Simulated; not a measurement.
# GaClF (quartet): PBE, r2SCAN, PBE0, B3LYP, r2SCANh over vertical spin and charge gaps and displaced geometries, cc-pVDZ, part 2 of 3

Gaussian basis; cc-pVDZ, all electrons in the functionals.

### 13 r2SCAN, charge 1, quintet

The input, in.yaml:

```yaml
crystal:
  periodic: [false, false, false]
  atoms:
    - {symbol: Cl, position_ang: [0.000000, 0.223736, 1.567027]}
    - {symbol: Ga, position_ang: [0.000000, 0.282224, -0.779302]}
    - {symbol: F, position_ang: [0.000000, -1.453259, -0.064245]}
basis:
  gaussian: {orbitals: cc-pVDZ}
total_charge: 1
magnetization: {spin_polarized: true, initial_magnetization: 4}
hamiltonian: {xc: {name: r2SCAN}}
output: {forces: true}
```

Run with:

```console
$ dft run in.yaml --threads 1 --pin off --events-out ev --progress --plain --max-ram 2393MiB
```

Log:

```text
Functional definition: r2SCAN
  name "r2SCAN"
  cite "Furness, Kaplan, Ning, Perdew & Sun, J. Phys. Chem. Lett. 11, 8208 (2020) doi:10.1021/acs.jpclett.0c02405"
  cite "Furness, Kaplan, Ning, Perdew & Sun, J. Phys. Chem. Lett. 11, 9248 (2020) doi:10.1021/acs.jpclett.0c03077"
  parent r2scan
  parameter k0 = 0.174
  parameter k1 = 0.065
  parameter a1 = 4.9479
  exchange = r2scan_x(k0 = k0, k1 = k1, a1 = a1)
  correlation = r2scan_c
654 factors; integrals over basis functions are off by at most 4.5e-4 eV
mean field evaluation 1: about -67584.8636 eV, gradient 5.7e1 eV
mean field evaluation 2: about -67363.3412 eV, gradient 1.7e2 eV
mean field evaluation 4: about -67595.7948 eV, gradient 2.5e1 eV
mean field evaluation 8: about -67597.8559 eV, gradient 1.5e1 eV
mean field evaluation 16: about -67598.7087 eV, gradient 5.0e-5 eV
mean field evaluation 32: about -67598.7087 eV, gradient 2.9e-6 eV
mean field evaluation 64: about -67597.1255 eV, gradient 6.2e0 eV
mean field -67598.70868118 eV, -2484.2067239828 hartree, gradient 1.1e-5 eV, S^2 6.008401; 8 other end points of the search recorded, 0 dependent functions left out
the calculation of the forces begins
reference -67598.70869486 eV, -2484.2067244856 hartree; 30, 26 occupied and 29, 33 virtual orbitals, 654 factors
Total energy: -67598.70869486 eV, -2484.2067244856 hartree
Atom 0 at     0.000000     0.223736     1.567027 Å, force    -0.000000    -0.531530     1.385248 eV/Å
Atom 1 at     0.000000     0.282224    -0.779302 Å, force    -0.000000     1.669832    -2.526185 eV/Å
Atom 2 at     0.000000    -1.453259    -0.064245 Å, force     0.000000    -1.138302     1.140937 eV/Å
Dipole moment:    -0.000000     0.250379     0.479249 e Å
```

It took 25 s on 1 thread of Arm Neoverse V1, shared host.

From the report: ⟨S²⟩ of the determinant 6.008 (pure quintet: 6.00).

From charge 0, quartet: +12.389 eV.

### 14 r2SCAN, displaced geometry v1

The input, in.yaml:

```yaml
crystal:
  periodic: [false, false, false]
  atoms:
    - {symbol: Cl, position_ang: [-0.006743, 0.226195, 1.581516]}
    - {symbol: Ga, position_ang: [-0.007576, 0.268541, -0.775966]}
    - {symbol: F, position_ang: [0.040388, -1.407632, -0.103523]}
basis:
  gaussian: {orbitals: cc-pVDZ}
magnetization: {spin_polarized: true, initial_magnetization: 3}
hamiltonian: {xc: {name: r2SCAN}}
output: {forces: true}
```

Launched as before.

Log:

```text
Functional definition: r2SCAN
  name "r2SCAN"
  cite "Furness, Kaplan, Ning, Perdew & Sun, J. Phys. Chem. Lett. 11, 8208 (2020) doi:10.1021/acs.jpclett.0c02405"
  cite "Furness, Kaplan, Ning, Perdew & Sun, J. Phys. Chem. Lett. 11, 9248 (2020) doi:10.1021/acs.jpclett.0c03077"
  parent r2scan
  parameter k0 = 0.174
  parameter k1 = 0.065
  parameter a1 = 4.9479
  exchange = r2scan_x(k0 = k0, k1 = k1, a1 = a1)
  correlation = r2scan_c
654 factors; integrals over basis functions are off by at most 4.6e-4 eV
mean field evaluation 1: about -67608.9876 eV, gradient 2.3e1 eV
mean field evaluation 2: about -67580.6538 eV, gradient 8.3e1 eV
mean field evaluation 4: about -67610.9994 eV, gradient 2.6e0 eV
mean field evaluation 8: about -67611.0331 eV, gradient 3.2e-1 eV
mean field evaluation 16: about -67611.0337 eV, gradient 9.3e-5 eV
mean field evaluation 32: about -67609.9614 eV, gradient 7.3e-2 eV
mean field -67611.03374720 eV, -2484.6596618049 hartree, gradient 2.5e-5 eV, S^2 3.755942; 7 other end points of the search recorded, 0 dependent functions left out
the calculation of the forces begins
reference -67611.03376029 eV, -2484.6596622860 hartree; 30, 27 occupied and 29, 32 virtual orbitals, 654 factors
Total energy: -67611.03376029 eV, -2484.6596622860 hartree
Atom 0 at    -0.006743     0.226195     1.581516 Å, force    -0.004478     0.154047     0.373016 eV/Å
Atom 1 at    -0.007576     0.268541    -0.775966 Å, force    -0.041917     1.466026    -0.796868 eV/Å
Atom 2 at     0.040388    -1.407632    -0.103523 Å, force     0.046395    -1.620073     0.423851 eV/Å
Dipole moment:    -0.007412     0.258664    -0.041351 e Å
```

It took 23 s on 1 thread of Arm Neoverse V1, shared host.

From the report: ⟨S²⟩ of the determinant 3.756 (pure quartet: 3.75).

From charge 0, quartet: +0.064 eV.

### 15 r2SCAN, displaced geometry v2

The input, in.yaml:

```yaml
crystal:
  periodic: [false, false, false]
  atoms:
    - {symbol: Cl, position_ang: [0.106078, 0.222714, 1.559995]}
    - {symbol: Ga, position_ang: [-0.058796, 0.289575, -0.774740]}
    - {symbol: F, position_ang: [0.017824, -1.478331, -0.067863]}
basis:
  gaussian: {orbitals: cc-pVDZ}
magnetization: {spin_polarized: true, initial_magnetization: 3}
hamiltonian: {xc: {name: r2SCAN}}
```

Launched as before.

Log (excerpt; [...] marks lines left out):

```text
Functional definition: r2SCAN
  name "r2SCAN"
  cite "Furness, Kaplan, Ning, Perdew & Sun, J. Phys. Chem. Lett. 11, 8208 (2020) doi:10.1021/acs.jpclett.0c02405"
  cite "Furness, Kaplan, Ning, Perdew & Sun, J. Phys. Chem. Lett. 11, 9248 (2020) doi:10.1021/acs.jpclett.0c03077"
  parent r2scan
[...]
654 factors; integrals over basis functions are off by at most 4.4e-4 eV
[...]
mean field -67611.10647707 eV, -2484.6623345783 hartree, gradient 6.8e-5 eV, S^2 3.756054; 4 other end points of the search recorded, 0 dependent functions left out
reference -67611.10649006 eV, -2484.6623350558 hartree; 30, 27 occupied and 29, 32 virtual orbitals, 654 factors
Total energy: -67611.10649006 eV, -2484.6623350558 hartree
```

Run time: 15 s. Hardware: 1 thread of Arm Neoverse V1, shared host.

From the report: ⟨S²⟩ of the determinant 3.756 (pure quartet: 3.75).

From charge 0, quartet: -0.009 eV.

### 16 PBE0, charge 0, quartet

The input, in.yaml:

```yaml
crystal:
  periodic: [false, false, false]
  atoms:
    - {symbol: Cl, position_ang: [0.000000, 0.223736, 1.567027]}
    - {symbol: Ga, position_ang: [0.000000, 0.282224, -0.779302]}
    - {symbol: F, position_ang: [0.000000, -1.453259, -0.064245]}
basis:
  gaussian: {orbitals: cc-pVDZ}
magnetization: {spin_polarized: true, initial_magnetization: 3}
hamiltonian: {xc: {name: PBE0}}
output: {orbitals: {seedname: orbitals}}
```

Launched as before.

Log (excerpt; [...] marks lines left out):

```text
Functional definition: PBE0
  name "PBE0"
  cite "Adamo & Barone, J. Chem. Phys. 110, 6158 (1999) doi:10.1063/1.478522"
  cite "Perdew, Burke & Ernzerhof, Phys. Rev. Lett. 77, 3865 (1996) doi:10.1103/PhysRevLett.77.3865"
  parent pbe
[...]
654 factors; integrals over basis functions are off by at most 4.5e-4 eV
[...]
mean field -67599.61287137 eV, -2484.2399523596 hartree, gradient 3.5e-5 eV, S^2 3.755557; 3 other end points of the search recorded, 0 dependent functions left out
reference -67599.61289715 eV, -2484.2399533068 hartree; 30, 27 occupied and 29, 32 virtual orbitals, 654 factors
Total energy: -67599.61289715 eV, -2484.2399533068 hartree
```

It took 5.5 s on 1 thread of Arm Neoverse V1, shared host.

From the report: ⟨S²⟩ of the determinant 3.756 (pure quartet: 3.75).

### 17 PBE0, charge 0, doublet

in.yaml, as its differences from that of step 16:

```diff
@@ -8,3 +8,3 @@
   gaussian: {orbitals: cc-pVDZ}
-magnetization: {spin_polarized: true, initial_magnetization: 3}
+magnetization: {spin_polarized: true, initial_magnetization: 1}
 hamiltonian: {xc: {name: PBE0}}
```

Same command.

Log (excerpt; [...] marks lines left out):

```text
Functional definition: PBE0
  name "PBE0"
  cite "Adamo & Barone, J. Chem. Phys. 110, 6158 (1999) doi:10.1063/1.478522"
  cite "Perdew, Burke & Ernzerhof, Phys. Rev. Lett. 77, 3865 (1996) doi:10.1103/PhysRevLett.77.3865"
  parent pbe
[...]
654 factors; integrals over basis functions are off by at most 4.5e-4 eV
[...]
mean field -67603.33020979 eV, -2484.3765620267 hartree, gradient 3.7e-5 eV, S^2 0.757480; 2 other end points of the search recorded, 0 dependent functions left out
reference -67603.33023205 eV, -2484.3765628448 hartree; 29, 28 occupied and 30, 31 virtual orbitals, 654 factors
Total energy: -67603.33023205 eV, -2484.3765628448 hartree
```

Wall time 5.5 s (1 thread of Arm Neoverse V1, shared host).

From the report: ⟨S²⟩ of the determinant 0.757 (pure doublet: 0.75).

From charge 0, quartet: -3.717 eV.

### 18 PBE0, charge 0, sextet

in.yaml, as its differences from that of step 17:

```diff
@@ -8,3 +8,3 @@
   gaussian: {orbitals: cc-pVDZ}
-magnetization: {spin_polarized: true, initial_magnetization: 1}
+magnetization: {spin_polarized: true, initial_magnetization: 5}
 hamiltonian: {xc: {name: PBE0}}
```

Launched as before.

Log (excerpt; [...] marks lines left out):

```text
Functional definition: PBE0
  name "PBE0"
  cite "Adamo & Barone, J. Chem. Phys. 110, 6158 (1999) doi:10.1063/1.478522"
  cite "Perdew, Burke & Ernzerhof, Phys. Rev. Lett. 77, 3865 (1996) doi:10.1103/PhysRevLett.77.3865"
  parent pbe
[...]
654 factors; integrals over basis functions are off by at most 4.5e-4 eV
[...]
mean field -67592.08830529 eV, -2483.9634296564 hartree, gradient 1.8e-5 eV, S^2 8.757034; 4 other end points of the search recorded, 0 dependent functions left out
reference -67592.08833107 eV, -2483.9634306040 hartree; 31, 26 occupied and 28, 33 virtual orbitals, 654 factors
Total energy: -67592.08833107 eV, -2483.9634306040 hartree
```

Run time: 7.5 s. Hardware: 1 thread of Arm Neoverse V1, shared host.

From the report: ⟨S²⟩ of the determinant 8.757 (pure sextet: 8.75).

From charge 0, quartet: +7.525 eV.

### 19 PBE0, charge 1, triplet

in.yaml, as its differences from that of step 18:

```diff
@@ -8,4 +8,5 @@
   gaussian: {orbitals: cc-pVDZ}
-magnetization: {spin_polarized: true, initial_magnetization: 5}
+total_charge: 1
+magnetization: {spin_polarized: true, initial_magnetization: 2}
 hamiltonian: {xc: {name: PBE0}}
-output: {orbitals: {seedname: orbitals}}
+output: {forces: true, orbitals: {seedname: orbitals}}
```

The command is unchanged.

Log:

```text
Functional definition: PBE0
  name "PBE0"
  cite "Adamo & Barone, J. Chem. Phys. 110, 6158 (1999) doi:10.1063/1.478522"
  cite "Perdew, Burke & Ernzerhof, Phys. Rev. Lett. 77, 3865 (1996) doi:10.1103/PhysRevLett.77.3865"
  parent pbe
  parameter a = 0.25
  parameter kappa = 0.804
  parameter beta = 0.06672455060314922
  exchange = (1 - a)*pbe_x(kappa = kappa, mu = beta*pi^2/3) + a*exact_x
  correlation = pbe_c(beta = beta)
654 factors; integrals over basis functions are off by at most 4.5e-4 eV
mean field evaluation 1: about -67582.2483 eV, gradient 5.4e1 eV
mean field evaluation 2: about -67358.3785 eV, gradient 1.6e2 eV
mean field evaluation 4: about -67591.8178 eV, gradient 1.7e1 eV
mean field evaluation 8: about -67593.3806 eV, gradient 1.4e-1 eV
mean field evaluation 16: about -67593.4243 eV, gradient 2.9e-3 eV
mean field -67593.42434874 eV, -2484.0125283477 hartree, gradient 6.2e-5 eV, S^2 2.007117; 1 other end points of the search recorded, 0 dependent functions left out
the calculation of the forces begins
reference -67593.42437296 eV, -2484.0125292375 hartree; 29, 27 occupied and 30, 32 virtual orbitals, 654 factors
Total energy: -67593.42437296 eV, -2484.0125292375 hartree
Atom 0 at     0.000000     0.223736     1.567027 Å, force     0.000000     0.298126    -0.158771 eV/Å
Atom 1 at     0.000000     0.282224    -0.779302 Å, force     0.000000    -0.838524     0.779143 eV/Å
Atom 2 at     0.000000    -1.453259    -0.064245 Å, force    -0.000000     0.540398    -0.620372 eV/Å
Dipole moment:    -0.000000     0.601234    -0.479203 e Å
```

Wall time 4.7 s (1 thread of Arm Neoverse V1, shared host).

From the report: ⟨S²⟩ of the determinant 2.007 (pure triplet: 2.00).

From charge 0, quartet: +6.189 eV.

### 20 PBE0, charge 1, quintet

in.yaml, as its differences from that of step 19:

```diff
@@ -9,3 +9,3 @@
 total_charge: 1
-magnetization: {spin_polarized: true, initial_magnetization: 2}
+magnetization: {spin_polarized: true, initial_magnetization: 4}
 hamiltonian: {xc: {name: PBE0}}
```

The command is unchanged.

Log:

```text
Functional definition: PBE0
  name "PBE0"
  cite "Adamo & Barone, J. Chem. Phys. 110, 6158 (1999) doi:10.1063/1.478522"
  cite "Perdew, Burke & Ernzerhof, Phys. Rev. Lett. 77, 3865 (1996) doi:10.1103/PhysRevLett.77.3865"
  parent pbe
  parameter a = 0.25
  parameter kappa = 0.804
  parameter beta = 0.06672455060314922
  exchange = (1 - a)*pbe_x(kappa = kappa, mu = beta*pi^2/3) + a*exact_x
  correlation = pbe_c(beta = beta)
654 factors; integrals over basis functions are off by at most 4.5e-4 eV
mean field evaluation 1: about -67574.6722 eV, gradient 5.4e1 eV
mean field evaluation 2: about -67407.6406 eV, gradient 1.6e2 eV
mean field evaluation 4: about -67583.9119 eV, gradient 2.6e1 eV
mean field evaluation 8: about -67587.1881 eV, gradient 4.2e-1 eV
mean field evaluation 16: about -67587.2428 eV, gradient 9.9e-3 eV
mean field evaluation 32: about -67587.1234 eV, gradient 8.4e-1 eV
mean field -67587.24283539 eV, -2483.7853619220 hartree, gradient 6.5e-6 eV, S^2 6.007478; 3 other end points of the search recorded, 0 dependent functions left out
the calculation of the forces begins
reference -67587.24286241 eV, -2483.7853629149 hartree; 30, 26 occupied and 29, 33 virtual orbitals, 654 factors
Total energy: -67587.24286241 eV, -2483.7853629149 hartree
Atom 0 at     0.000000     0.223736     1.567027 Å, force    -0.000000    -0.458269     1.511055 eV/Å
Atom 1 at     0.000000     0.282224    -0.779302 Å, force     0.000000     1.769067    -2.619773 eV/Å
Atom 2 at     0.000000    -1.453259    -0.064245 Å, force    -0.000000    -1.310798     1.108718 eV/Å
Dipole moment:    -0.000000     0.246183     0.447271 e Å
```

It took 7.5 s on 1 thread of Arm Neoverse V1, shared host.

From the report: ⟨S²⟩ of the determinant 6.007 (pure quintet: 6.00).

From charge 0, quartet: +12.370 eV.

### 21 PBE0, displaced geometry v1

The input, in.yaml:

```yaml
crystal:
  periodic: [false, false, false]
  atoms:
    - {symbol: Cl, position_ang: [-0.006743, 0.226195, 1.581516]}
    - {symbol: Ga, position_ang: [-0.007576, 0.268541, -0.775966]}
    - {symbol: F, position_ang: [0.040388, -1.407632, -0.103523]}
basis:
  gaussian: {orbitals: cc-pVDZ}
magnetization: {spin_polarized: true, initial_magnetization: 3}
hamiltonian: {xc: {name: PBE0}}
output: {forces: true, orbitals: {seedname: orbitals}}
```

Launched as before.

Log:

```text
Functional definition: PBE0
  name "PBE0"
  cite "Adamo & Barone, J. Chem. Phys. 110, 6158 (1999) doi:10.1063/1.478522"
  cite "Perdew, Burke & Ernzerhof, Phys. Rev. Lett. 77, 3865 (1996) doi:10.1103/PhysRevLett.77.3865"
  parent pbe
  parameter a = 0.25
  parameter kappa = 0.804
  parameter beta = 0.06672455060314922
  exchange = (1 - a)*pbe_x(kappa = kappa, mu = beta*pi^2/3) + a*exact_x
  correlation = pbe_c(beta = beta)
654 factors; integrals over basis functions are off by at most 4.6e-4 eV
mean field evaluation 1: about -67597.7405 eV, gradient 2.1e1 eV
mean field evaluation 2: about -67586.6167 eV, gradient 5.8e1 eV
mean field evaluation 4: about -67599.4903 eV, gradient 1.6e0 eV
mean field evaluation 8: about -67599.5541 eV, gradient 1.2e-1 eV
mean field evaluation 16: about -67599.5546 eV, gradient 1.2e-3 eV
mean field -67599.55456573 eV, -2484.2378096669 hartree, gradient 3.4e-5 eV, S^2 3.755266; 3 other end points of the search recorded, 0 dependent functions left out
the calculation of the forces begins
reference -67599.55459164 eV, -2484.2378106190 hartree; 30, 27 occupied and 29, 32 virtual orbitals, 654 factors
Total energy: -67599.55459164 eV, -2484.2378106190 hartree
Atom 0 at    -0.006743     0.226195     1.581516 Å, force    -0.001683     0.056609     0.368811 eV/Å
Atom 1 at    -0.007576     0.268541    -0.775966 Å, force    -0.039316     1.375673    -0.854473 eV/Å
Atom 2 at     0.040388    -1.407632    -0.103523 Å, force     0.040999    -1.432282     0.485662 eV/Å
Dipole moment:    -0.008373     0.292094    -0.029253 e Å
```

Run time: 5.5 s. Hardware: 1 thread of Arm Neoverse V1, shared host.

From the report: ⟨S²⟩ of the determinant 3.755 (pure quartet: 3.75).

From charge 0, quartet: +0.058 eV.

[end of part 2 of 3]
